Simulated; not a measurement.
# Ta4Cd: from a guess to a relaxed structure, part 2 of 3

Aim: relax a trial structure of Ta4Cd and see where it ends, then test the end with a random kick.

DFT PBE, scalar-relativistic, plane waves, PAW. The steps go on from the part before.

## (4) Relaxation on the finer mesh

The end of the coarse run is made exact in the group found at a tolerance of 0.06 Å and reduced to its primitive cell.

input.yaml

```yaml
crystal:
  lattice:
    - [-3.0469455873, 3.0469455873, 3.0469455873]
    - [3.0469455873, -3.0469455873, 3.0469455873]
    - [3.0469455873, 3.0469455873, -3.0469455873]
  atoms:
    - { symbol: Ta, position: [0.0, 0.0, 0.5] }
    - { symbol: Ta, position: [0.0, 0.5, 0.0] }
    - { symbol: Ta, position: [0.5, 0.0, 0.0] }
    - { symbol: Ta, position: [0.5, 0.5, 0.5] }
    - { symbol: Cd, position: [0.0, 0.0, 0.0] }
basis:
  ecutwfc: 420
kpoints:
  mp_grid: { grid: [10, 10, 10] }
hamiltonian:
  xc: pbe
scf:
  occupations: { method: gaussian, width: 0.1 }
output:
  forces: true
  stress: true
  eigenvalues: true
relax:
  adjacent_minimum: "off"
  f_tol: 0.01
  max_steps: 80
  cell: { stress_tol: 0.05 }
```

The run is started by

```bash
$ dft run input.yaml --threads 1 --pin off --max-ram 2048MiB --backend cpu --events-out ev --progress --plain --runs-dir out
```

What it wrote:

```text
Warning: RAYON_NUM_THREADS=1 ignored (pool sized by the plan → 1); use --threads N
Engine: dft, aarch64-unknown-linux-gnu
Pseudopotentials: kind: paw
Pseudopotential: Ta, paw, valence charge 13, recommended cutoff 420 eV (normal), Ta.paw
Pseudopotential: Cd, paw, valence charge 20, recommended cutoff 420 eV (normal), Cd.paw
Functional definition: PBE
  parameter kappa = 0.804
  parameter beta = 0.06672455060314922
  exchange = pbe_x(kappa = kappa, mu = beta*pi^2/3)
  correlation = pbe_c(beta = beta)
Crystal: 5 atoms, lattice volume = 113.150 Å³
Basis set: ecut = 420 eV, 2171 PW (Γ), exchange–correlation on 72×72×72 points (8 copies of the dense FFT grid, shifted against one another)
Bands: 44, of which v1, the nominal top of the filled ones, is band 36 counted from 1 (35 counted from 0)
Symmetry: 48 space group operations
Space group: Im-3m (ITA 229), of the structure as read, at distance tolerance 4.8e-5 Å
k-points: 47 of 1000
Non-local potential: Ta, projectors of the file, l = 0: 3, l = 1: 2, l = 2: 2, l = 3: 1
Non-local potential: Cd, projectors of the file, l = 0: 3, l = 1: 2, l = 2: 2, l = 3: 1
PAW form: soft (Blöchl's): semilocal exchange-correlation on the pseudo side does not see the compensation charge
PAW one-centre angular grid: Ta, 590 points (default); XC on 64 Gauss nodes
PAW one-centre angular grid: Cd, 590 points (default); XC on 64 Gauss nodes
Initial density: superposition of atomic densities (neutral atoms: chi_scale 0, normalization atom), corrected by the library's trained network
Initial wavefunctions: pseudopotential atomic-orbital guess
Functional: x = pbe(κ = 0.804, μ = 0.2195149727645171), c = pbe(β = 0.06672455060314922)
SCF iter   1: F=—  HF=-47975.445258 eV  |F-HF|=—  |Δ(HF+E_count)|=         —  Δρ=5.20e-3  dr2=3.07e-2  ethr=1.77e-3  ⟨swp⟩=4.9  Hψ=6867  notcnv=0
preconditioner: auto → Kerker (q_TF=auto, 2.530 Å⁻¹)  [metal: Δε(μ)=0.030 eV  Ē_g=6.050 eV  σ=0.100 eV  W_gap=0.16  n_scr=42 (ndim 8)  ℏωp=19.7 eV  f_vac=0.000  D(μ)=5.44/eV (n_scr^D=54)]
SCF iter   2: F=—  HF=-47975.444551 eV  |F-HF|=—  |Δ(HF+E_count)|=   7.07e-4  Δρ=3.04e-3  dr2=1.16e-2  ethr=4.26e-5  ⟨swp⟩=1.6  Hψ=2502  notcnv=0
SCF iter   3: F=—  HF=-47975.443111 eV  |F-HF|=—  |Δ(HF+E_count)|=   1.44e-3  Δρ=4.75e-4  dr2=5.67e-4  ethr=1.61e-5  ⟨swp⟩=2.0  Hψ=2413  notcnv=0
SCF iter   4: F=—  HF=-47975.442993 eV  |F-HF|=—  |Δ(HF+E_count)|=   1.19e-4  Δρ=1.83e-4  dr2=4.39e-5  ethr=7.88e-7  ⟨swp⟩=2.0  Hψ=2496  notcnv=0
SCF iter   5: F=—  HF=-47975.442976 eV  |F-HF|=—  |Δ(HF+E_count)|=   1.63e-5  Δρ=4.40e-5  dr2=2.53e-6  ethr=6.10e-8  ⟨swp⟩=2.0  Hψ=2729  notcnv=0
SCF iter   6: F=—  HF=-47975.442977 eV  |F-HF|=—  |Δ(HF+E_count)|=   4.77e-7  Δρ=1.88e-5  dr2=3.37e-7  ethr=3.52e-9  ⟨swp⟩=2.3  Hψ=3286  notcnv=0
SCF iter   7: F=-47975.442977 eV  HF=-47975.442977 eV  |F-HF|=3.37e-9  |Δ(HF+E_count)|=   4.30e-8  Δρ=4.85e-6  dr2=2.38e-8  ethr=1.39e-10  ⟨swp⟩=9.4  Hψ=7726  notcnv=0
SCF 1 converged in 7 iterations: F = -47975.442977 eV  dr2 = 2.38e-8
relax step   1: F+E_penalty+E_count = -47975.44297677 eV  Δ(F+E_penalty+E_count) = +0.000e0 eV  max|allowed force component| = 1.367e-29 eV/Å  Δτ_max = 0.0000 Å  P = -0.197 GPa  Ω = 113.150 Å³  (7 SCF iters, dr2 threshold 1.00e-7 eV, accepted)
Crystal: 5 atoms, lattice volume = 112.624 Å³
Initial density: handed on by an earlier stage of this run
Initial wavefunctions: those handed on with the density
iter 1 solved again at ethr=2.47e-7 eV; its pass at ethr=3.10e-3 eV (dr2=1.78e-4 eV) is discarded
SCF iter   1: F=—  HF=-47975.442874 eV  |F-HF|=—  |Δ(HF+E_count)|=         —  Δρ=3.96e-4  dr2=2.79e-4  ethr=2.47e-7  ⟨swp⟩=2.1  Hψ=9025  notcnv=0
preconditioner: auto → Kerker (q_TF=auto, 2.532 Å⁻¹)  [metal: Δε(μ)=0.007 eV  Ē_g=6.095 eV  σ=0.100 eV  W_gap=0.04  n_scr=42 (ndim 8)  ℏωp=19.8 eV  f_vac=0.000  D(μ)=5.52/eV (n_scr^D=54)]
SCF iter   2: F=—  HF=-47975.442820 eV  |F-HF|=—  |Δ(HF+E_count)|=   5.38e-5  Δρ=1.69e-4  dr2=5.79e-5  ethr=2.47e-7  ⟨swp⟩=2.0  Hψ=2624  notcnv=0
SCF iter   3: F=—  HF=-47975.442808 eV  |F-HF|=—  |Δ(HF+E_count)|=   1.22e-5  Δρ=5.36e-5  dr2=5.44e-6  ethr=8.04e-8  ⟨swp⟩=2.0  Hψ=2719  notcnv=0
iter 4 did not close the SCF: its close was put off for the readings that it lacked (scf_convergence_deferred on its scf_iter line)
SCF iter   4: F=-47975.442806 eV  HF=-47975.442806 eV  |F-HF|=2.31e-8  |Δ(HF+E_count)|=   1.50e-6  Δρ=1.14e-5  dr2=9.56e-8  ethr=7.55e-9  ⟨swp⟩=2.0  Hψ=2817  notcnv=0
iter 5 did not close the SCF: its close was put off for the readings that it lacked (scf_convergence_deferred on its scf_iter line)
SCF iter   5: F=-47975.442806 eV  HF=-47975.442806 eV  |F-HF|=6.26e-10  |Δ(HF+E_count)|=   9.13e-9  Δρ=2.09e-6  dr2=4.27e-9  ethr=1.33e-10  ⟨swp⟩=2.0  Hψ=3483  notcnv=0
SCF iter   6: F=-47975.442806 eV  HF=-47975.442806 eV  |F-HF|=2.18e-11  |Δ(HF+E_count)|=  3.20e-10  Δρ=3.96e-7  dr2=2.42e-10  ethr=5.94e-12  ⟨swp⟩=1.7  Hψ=5845  notcnv=0
SCF 2 converged in 6 iterations: F = -47975.442806 eV  dr2 = 2.42e-10
relax step   2: F+E_penalty+E_count = -47975.44280620 eV  Δ(F+E_penalty+E_count) = +1.706e-4 eV  max|allowed force component| = 3.734e-30 eV/Å  Δτ_max = 0.0000 Å  P = +0.405 GPa  Ω = 112.624 Å³  energy of the carried Pulay correction = +1.659e-4 eV  (6 SCF iters, dr2 threshold 9.73e-8 eV, rejected (line search))
Crystal: 5 atoms, lattice volume = 112.977 Å³
iter 1 solved again at ethr=1.15e-7 eV; its pass at ethr=3.10e-3 eV (dr2=8.27e-5 eV) is discarded
SCF iter   1: F=—  HF=-47975.443164 eV  |F-HF|=—  |Δ(HF+E_count)|=         —  Δρ=2.65e-4  dr2=1.26e-4  ethr=1.15e-7  ⟨swp⟩=2.0  Hψ=9007  notcnv=0
preconditioner: auto → Kerker (q_TF=auto, 2.531 Å⁻¹)  [metal: Δε(μ)=0.010 eV  Ē_g=6.094 eV  σ=0.100 eV  W_gap=0.05  n_scr=42 (ndim 8)  ℏωp=19.8 eV  f_vac=0.000  D(μ)=5.56/eV (n_scr^D=54)]
SCF iter   2: F=—  HF=-47975.443143 eV  |F-HF|=—  |Δ(HF+E_count)|=   2.01e-5  Δρ=1.14e-4  dr2=2.65e-5  ethr=1.15e-7  ⟨swp⟩=2.0  Hψ=2588  notcnv=0
SCF iter   3: F=—  HF=-47975.443132 eV  |F-HF|=—  |Δ(HF+E_count)|=   1.16e-5  Δρ=3.59e-5  dr2=2.49e-6  ethr=3.68e-8  ⟨swp⟩=2.0  Hψ=2721  notcnv=0
SCF iter   4: F=—  HF=-47975.443138 eV  |F-HF|=—  |Δ(HF+E_count)|=   6.50e-6  Δρ=7.77e-6  dr2=4.55e-8  ethr=3.45e-9  ⟨swp⟩=2.0  Hψ=2817  notcnv=0
SCF iter   5: F=—  HF=-47975.443138 eV  |F-HF|=—  |Δ(HF+E_count)|=   4.00e-9  Δρ=1.48e-6  dr2=2.19e-9  ethr=6.32e-11  ⟨swp⟩=2.0  Hψ=3473  notcnv=0
SCF iter   6: F=—  HF=-47975.443138 eV  |F-HF|=—  |Δ(HF+E_count)|=  2.04e-10  Δρ=2.86e-7  dr2=1.30e-10  ethr=3.04e-12  ⟨swp⟩=2.0  Hψ=3416  notcnv=0
SCF iter   7: F=-47975.443138 eV  HF=-47975.443138 eV  |F-HF|=0.00e0  |Δ(HF+E_count)|=  3.64e-11  Δρ=9.57e-8  dr2=1.65e-11  ethr=1.00e-12  ⟨swp⟩=4.6  Hψ=6278  notcnv=0
SCF 3 converged in 7 iterations: F = -47975.443138 eV  dr2 = 1.65e-11
relax step   3: F+E_penalty+E_count = -47975.44313835 eV  Δ(F+E_penalty+E_count) = -1.616e-4 eV  max|allowed force component| = 6.353e-29 eV/Å  Δτ_max = 0.0000 Å  P = -0.001 GPa  Ω = 112.977 Å³  energy of the carried Pulay correction = +5.443e-5 eV  (7 SCF iters, accepted)
Initial wavefunctions: pseudopotential atomic-orbital guess (no wavefunctions were taken with the density)
iter 1 solved again at ethr=1.32e-7 eV; its pass at ethr=3.10e-3 eV (dr2=9.47e-5 eV) is discarded
SCF iter   1: F=—  HF=-47975.443103 eV  |F-HF|=—  |Δ(HF+E_count)|=         —  Δρ=1.75e-6  dr2=8.86e-10  ethr=1.32e-7  ⟨swp⟩=3.4  Hψ=12232  notcnv=0
eigensolver tolerance schedule: the retry pair's looser diagonalisation over-reported the residual by 106889.72 of it (diagonalisation noise at an unbounded share of the residual, at the tolerance the schedule requests for it); recorded, not acted on — ethr = c·dr2/N_el stays at c = 1.0e-1
preconditioner: auto → Kerker (q_TF=auto, 2.531 Å⁻¹)  [metal: Δε(μ)=0.010 eV  Ē_g=6.089 eV  σ=0.100 eV  W_gap=0.05  n_scr=42 (ndim 8)  ℏωp=19.8 eV  f_vac=0.000  D(μ)=5.55/eV (n_scr^D=54)]
SCF iter   2: F=—  HF=-47975.443111 eV  |F-HF|=—  |Δ(HF+E_count)|=   7.65e-6  Δρ=7.69e-7  dr2=9.33e-11  ethr=1.23e-12  ⟨swp⟩=3.9  Hψ=6003  notcnv=0
iter 3 did not close the SCF: its close was put off for the readings that it lacked (scf_convergence_deferred on its scf_iter line)
SCF iter   3: F=-47975.443111 eV  HF=-47975.443111 eV  |F-HF|=7.28e-12  |Δ(HF+E_count)|=  1.09e-10  Δρ=2.57e-7  dr2=1.36e-11  ethr=1.00e-12  ⟨swp⟩=1.0  Hψ=2068  notcnv=0
iter 4 did not close the SCF: its close was put off for the readings that it lacked (scf_convergence_deferred on its scf_iter line)
SCF iter   4: F=-47975.443111 eV  HF=-47975.443111 eV  |F-HF|=7.28e-12  |Δ(HF+E_count)|=  7.28e-12  Δρ=3.16e-8  dr2=3.90e-13  ethr=1.00e-12  ⟨swp⟩=1.0  Hψ=2068  notcnv=0
iter 5 did not close the SCF: its close was put off for the readings that it lacked (scf_convergence_deferred on its scf_iter line)
SCF iter   5: F=-47975.443111 eV  HF=-47975.443111 eV  |F-HF|=0.00e0  |Δ(HF+E_count)|=  1.46e-11  Δρ=8.61e-9  dr2=9.66e-14  ethr=1.00e-12  ⟨swp⟩=1.0  Hψ=2068  notcnv=0
iter 6 did not close the SCF: its close was put off for the readings that it lacked (scf_convergence_deferred on its scf_iter line)
SCF iter   6: F=-47975.443111 eV  HF=-47975.443111 eV  |F-HF|=7.28e-12  |Δ(HF+E_count)|=    0.00e0  Δρ=2.68e-9  dr2=1.11e-14  ethr=1.00e-12  ⟨swp⟩=1.0  Hψ=2068  notcnv=0
SCF iter   7: F=-47975.443111 eV  HF=-47975.443111 eV  |F-HF|=1.46e-11  |Δ(HF+E_count)|=  1.46e-11  Δρ=1.29e-9  dr2=3.61e-15  ethr=1.00e-12  ⟨swp⟩=1.1  Hψ=4357  notcnv=0
SCF 4 converged in 7 iterations: F = -47975.443111 eV  dr2 = 3.61e-15
relax step   4: F+E_penalty+E_count = -47975.44311057 eV  Δ(F+E_penalty+E_count) = +2.778e-5 eV  max|allowed force component| = 7.068e-29 eV/Å  Δτ_max = 0.0000 Å  P = -0.001 GPa  Ω = 112.977 Å³  stress off target by 1.40e-3 GPa  SCF on the basis re-selected at this cell (its energy is not comparable with the rows above)  (7 SCF iters)
basis re-selected at this cell: Δ(F+E_penalty+E_count) = +2.778e-5 eV, ΔP = -0.000 GPa vs the last step (what re-selecting the basis moved, of the pressure what is left beyond the Pulay correction that the steps carried, after the strain that the cell walked since its last selection, with what the two solves' SCF thresholds leave and, on support functions, any second-order correction that the steps lacked; it is no measure of the basis error at this ecutwfc). This SCF's stress stands 1.40e-3 GPa from its target on what of the cell is left free (relax.cell.stress_tol is 5.00e-2 GPa) and its largest allowed force component is 7.07e-29 eV/Å (relax.f_tol is 1.00e-2 eV/Å): within both
SCF converged after 7 iterations
Free energy (F): -47975.443111 eV
Harris-Foulkes:  -47975.443111 eV  (|F-HF|=1.46e-11)
Internal energy: -47975.415344 eV  (E = F + TS)
E sigma→0 (E₀):  -47975.429228 eV
Entropy (-TS):   -0.027766 eV (-5.553 meV/atom)
Fermi energy:    14.378606 eV
--- Per-component energies (eV) ---
  E_band       = -1080.636623
  E_kinetic    = 1957.004001
  E_local      = -7026.611388  (includes V_loc(G=0)·N_el)
  E_nonlocal   = 85.988510
  E_hartree    = 2956.457125
  E_xc         = -1045.512909
  E_vxc        = -1031.324037  (∫ρ·V_xc dr)
  E_paw        = -37661.609959  (= ΣΔE_a)
  E_vpaw       = -978.608618  (= ΣTr[D̂ρ^β])
  E_aug_tail   = 0.000658  (compensation charges beyond the density's cutoff)
  E_ewald      = -7241.131381
  E_smearing   = -0.027766  (= −TS)
  E_closure    = -0.000000  (closes the sum)
  Σ components = -47975.443111   (vs F -47975.443111, Δ=0.00e0)
--- Forces (eV/Å), atoms counted from 1 ---
  atom   1  Ta     0.00000000    -0.00000000    -0.00000000
  atom   2  Ta     0.00000000    -0.00000000     0.00000000
  atom   3  Ta     0.00000000    -0.00000000    -0.00000000
  atom   4  Ta     0.00000000    -0.00000000     0.00000000
  atom   5  Cd    -0.00000000     0.00000000     0.00000000
  max |Σ_I F_I| component: 1.75e-28 eV/Å
--- Stress (GPa, compression-positive) ---
       -0.001402       0.000000      -0.000000
       -0.000000      -0.001402      -0.000000
       -0.000000      -0.000000      -0.001402
  P = ⅓ Tr σ = -0.0014 GPa (-0.014 kbar)
--- Band table (eV; the first three rows and the last of 47) ---
  k-point 0: bands = ["-89.2607", "-53.7071", "-53.6628", "-53.6628", "-53.6628", "-50.3075", "-50.3075", "-50.3075", "-20.4180", "-20.4180", "-20.4180", "-20.3239", "-20.3239", "-20.3239", "-19.9717", "-19.9691", "-19.9691", "-19.9691", "-19.8672", "-19.8672", "4.1821", "4.1821", "4.1821", "4.5643", "4.5643", "6.0889", "10.3112", "11.9294", "11.9294", "12.6490", "12.6490", "13.0797", "13.0797", "13.0797", "15.4106", "15.4106", "15.4106", "16.4462", "16.4462", "16.4462", "16.7447", "16.7447", "16.7447", "17.6682"]
  k-point 1: bands = ["-89.2607", "-53.7061", "-53.6640", "-53.6629", "-53.6628", "-50.3075", "-50.3074", "-50.3073", "-20.4155", "-20.4138", "-20.4071", "-20.3197", "-20.3192", "-20.3128", "-19.9810", "-19.9799", "-19.9787", "-19.9672", "-19.8784", "-19.8719", "4.1877", "4.2015", "4.2225", "4.5750", "4.5759", "6.1969", "10.3801", "11.9628", "11.9846", "12.6598", "12.6857", "12.9363", "13.0523", "13.1266", "14.9995", "15.0850", "15.2368", "16.2611", "16.4087", "16.5089", "16.6541", "16.6783", "17.0181", "17.6274"]
  k-point 2: bands = ["-89.2607", "-53.7032", "-53.6674", "-53.6632", "-53.6629", "-50.3076", "-50.3071", "-50.3067", "-20.4101", "-20.4041", "-20.3753", "-20.3052", "-20.3030", "-20.2805", "-20.0107", "-20.0100", "-20.0065", "-19.9618", "-19.9109", "-19.8837", "4.2023", "4.2486", "4.3315", "4.6039", "4.6068", "6.5186", "10.5560", "12.0022", "12.0411", "12.5573", "12.8139", "12.8229", "12.8636", "13.2589", "14.5066", "14.5863", "14.8998", "15.7574", "16.0407", "16.1719", "16.5022", "16.6875", "17.2227", "17.4287"]
  k-point 46: bands = ["-89.2607", "-53.6866", "-53.6866", "-53.6866", "-53.6410", "-50.3050", "-50.3050", "-50.3050", "-20.5294", "-20.3767", "-20.3767", "-20.3358", "-20.3358", "-20.3358", "-19.9702", "-19.9702", "-19.9702", "-19.9028", "-19.9028", "-19.9028", "4.6872", "4.6872", "4.6872", "4.7747", "4.7747", "9.7311", "9.7311", "9.7311", "10.2489", "12.4106", "12.4106", "12.4106", "12.8346", "12.8346", "12.8346", "14.0461", "14.0461", "15.3400", "15.3400", "15.3400", "15.9571", "15.9571", "15.9571", "17.7375"]
--- Relaxed structure (3 steps of the walk, 2 accepted, 1 SCFs on fresh bases) ---
  F+E_penalty+E_count = -47975.44311057 eV   max|allowed force component| = 7.068e-29 eV/Å   (the final SCF, on the basis selected at the relaxed cell)
  cell:  # Å, volume = 112.9771 Å³
    - [-3.045393688593937, 3.045393688593937, 3.045393688593937]
    - [3.045393688593937, -3.045393688593937, 3.045393688593937]
    - [3.045393688593937, 3.045393688593937, -3.045393688593937]
  atoms:
    - { symbol: Ta, position: [0.0, 0.0, 0.49999999999999994] }
    - { symbol: Ta, position: [0.0, 0.49999999999999994, 0.0] }
    - { symbol: Ta, position: [0.49999999999999994, 0.0, 0.0] }
    - { symbol: Ta, position: [0.49999999999999994, 0.49999999999999994, 0.49999999999999994] }
    - { symbol: Cd, position: [2.395326497497165e-49, -7.215921073710212e-48, -5.658958850337055e-48] }
```

Wall time 40 s (1 thread of Arm Neoverse V2, shared host); peak memory 0.48 GiB.

Step by step:

| step | energy from step 1 (eV/cell) | largest force component (eV/Å) | pressure (GPa) | volume (Å³) |
| --- | --- | --- | --- | --- |
| 1 | 0.0000 | 0.0000 | -0.20 | 113.15 |
| 2 | 0.0002 | 0.0000 | 0.40 | 112.62 |
| 3 | -0.0002 | 0.0000 | 0.00 | 112.98 |
| 4 | -0.0001 | 0.0000 | 0.00 | 112.98 |

Step 1 is the start. Step 4 repeats the geometry before it on a plane-wave basis chosen anew for that cell, so its energy need not be comparable with the rows above. Step 2 was tried and not accepted.

Lengths and angles in the start's conventional setting:

|  | before | after | change |
| --- | --- | --- | --- |
| a (Å) | 6.094 | 6.091 | -0.1 % |
| b (Å) | 6.094 | 6.091 | -0.1 % |
| c (Å) | 6.094 | 6.091 | -0.1 % |
| volume (Å³/atom) | 22.63 | 22.60 | -0.2 % |
| shortest distance (Å) | 2.639 | 2.637 | -0.1 % |
| space group (0.01 Å) | Im-3m | Im-3m | same |

The run keeps the 48 symmetry operations of the start, so it could not have lowered the symmetry.

## (5) Reference for the kick test

input.yaml

```yaml
crystal:
  lattice:
    - [3.0453936886, -3.0453936886, 3.0453936886]
    - [3.0453936886, 3.0453936886, -3.0453936886]
    - [0.0, 6.0907873772, 6.0907873772]
  atoms:
    - { symbol: Ta, position: [0.0, 0.5, 0.0] }
    - { symbol: Ta, position: [0.5, 1.0, 0.5] }
    - { symbol: Ta, position: [0.5, 0.0, 1.0] }
    - { symbol: Ta, position: [1.0, 0.5, 0.5] }
    - { symbol: Ta, position: [0.75, 0.75, 0.25] }
    - { symbol: Ta, position: [0.25, 0.25, 0.75] }
    - { symbol: Ta, position: [0.25, 0.25, 0.25] }
    - { symbol: Ta, position: [0.75, 0.75, 0.75] }
    - { symbol: Cd, position: [1.0, 1.0, 0.0] }
    - { symbol: Cd, position: [0.5, 0.5, 0.5] }
basis:
  ecutwfc: 420
kpoints:
  mp_grid: { grid: [4, 4, 4] }
hamiltonian:
  xc: pbe
scf:
  occupations: { method: gaussian, width: 0.2 }
  lower_state_search: "off"
output:
  forces: true
  stress: true
  eigenvalues: true
```

The run is started by

```bash
$ dft run input.yaml --threads 1 --pin off --max-ram 2048MiB --backend cpu --events-out ev --progress --plain --runs-dir out
```

What it wrote, cut to the lines that bear on the results:

```text
[...]
SCF converged after 7 iterations
Free energy (F): -95950.913920 eV
[...]
E sigma→0 (E₀):  -95950.796329 eV
Entropy (-TS):   -0.235183 eV (-23.518 meV/atom)
Fermi energy:    14.374067 eV
[...]
--- Forces (eV/Å), atoms counted from 1 ---
  atom   1  Ta    -0.00000000     0.00000000     0.00000000
  atom   2  Ta     0.00000000     0.00000000     0.00000000
  atom   3  Ta    -0.00000000    -0.00000000    -0.00000000
[...]
  atom   5  Ta     0.00000000     0.00000000     0.00000000
  atom   6  Ta    -0.00000000     0.00000000     0.00000000
  atom   7  Ta     0.00000000     0.00000000     0.00000000
  atom   8  Ta    -0.00000000     0.00000000     0.00000000
[...]
--- Stress (GPa, compression-positive) ---
        0.360126      -0.000000       0.000000
       -0.000000       0.081180      -0.071713
        0.000000      -0.071713       0.081180
  P = ⅓ Tr σ = 0.1742 GPa (1.742 kbar)
--- Band table (eV; the first three rows and the last of 21) ---
[...]
```

Run time: 14 s. Hardware: 1 thread of Arm Neoverse V2, shared host; peak memory 0.61 GiB.

The cell holds 10 atoms, 2 times the relaxed one.

[end of part 2 of 3]
